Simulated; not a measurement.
**NiGe: the effect of target pressure**

Crystal: NiGe.

```xyz
8
Lattice="5.3810 0.0000 0.0000 0.0000 3.4280 0.0000 0.0000 0.0000 5.8110" Properties=species:S:1:pos:R:3 pbc="T T T"
Ge    1.6789    2.5710    5.3287
Ge    3.7021    0.8570    0.4823
Ge    1.0116    0.8570    2.4232
Ge    4.3694    2.5710    3.3878
Ni    2.6636    2.5710    1.8014
Ni    2.7174    0.8570    4.0096
Ni    0.0269    0.8570    4.7069
Ni    5.3541    2.5710    1.1041
```

Alike in all runs:

```yaml
Program: an electronic-structure code
Task: relaxation of cell and atoms
Functional: PBEsol
Potentials_or_basis: built-in PAW
Cutoff: "420 eV (not typed: the program's choice for these potentials)"
k_mesh: 5 × 8 × 5
Occupations: fermi-dirac, width 0.05 eV
Spin: collinear spin, ferromagnetic start
Starting_moments: "[0.0, 0.0, 0.0, 0.0, 1.0, 1.0, 1.0, 1.0] μB"
```

Each run relaxes the cell or the atoms first.

```tsv
target pressure	relaxed volume (Å³/atom)
0 GPa	13.10
2 GPa	12.94
5 GPa	?
10 GPa	12.38
20 GPa	11.83
30 GPa	11.39
```

**Question.** What does the run with target pressure 5 GPa give?

**Answer.** Relaxed volume 12.71 Å³/atom.

Worked out: In Murnaghan's law V^(-B') rises as a straight line in P. The other rows fit best with B' = 4.3, V0 = 13.10 Å³/atom and B0 = 156 GPa, which gives 12.71 Å³/atom at 5 GPa, against the run's 12.71.

Caveats: the plane-wave basis is chosen anew once the cell has moved, so the energies of steps on either side of that aren't comparable; the PAW data sets come from PBE, with cores solved anew for the run's functional, which leaves a small shift of forces and pressure; the starting moments weren't kept; the volume moved by over 15 % (some runs).

Time and hardware: 6 timed runs behind this (PBEsol cell relaxation; inputs of 8 atoms) took 30 to 40 s of wall time each (median 35 s), on 4 threads of AMD EPYC 9R45 (Zen 5). Launch command: `dft run input.yaml --threads 4 --pin off --max-ram 11264MiB --backend cpu --events-out ev --progress --plain --runs-dir out`. The hosts were shared with other jobs. The program was a development build.
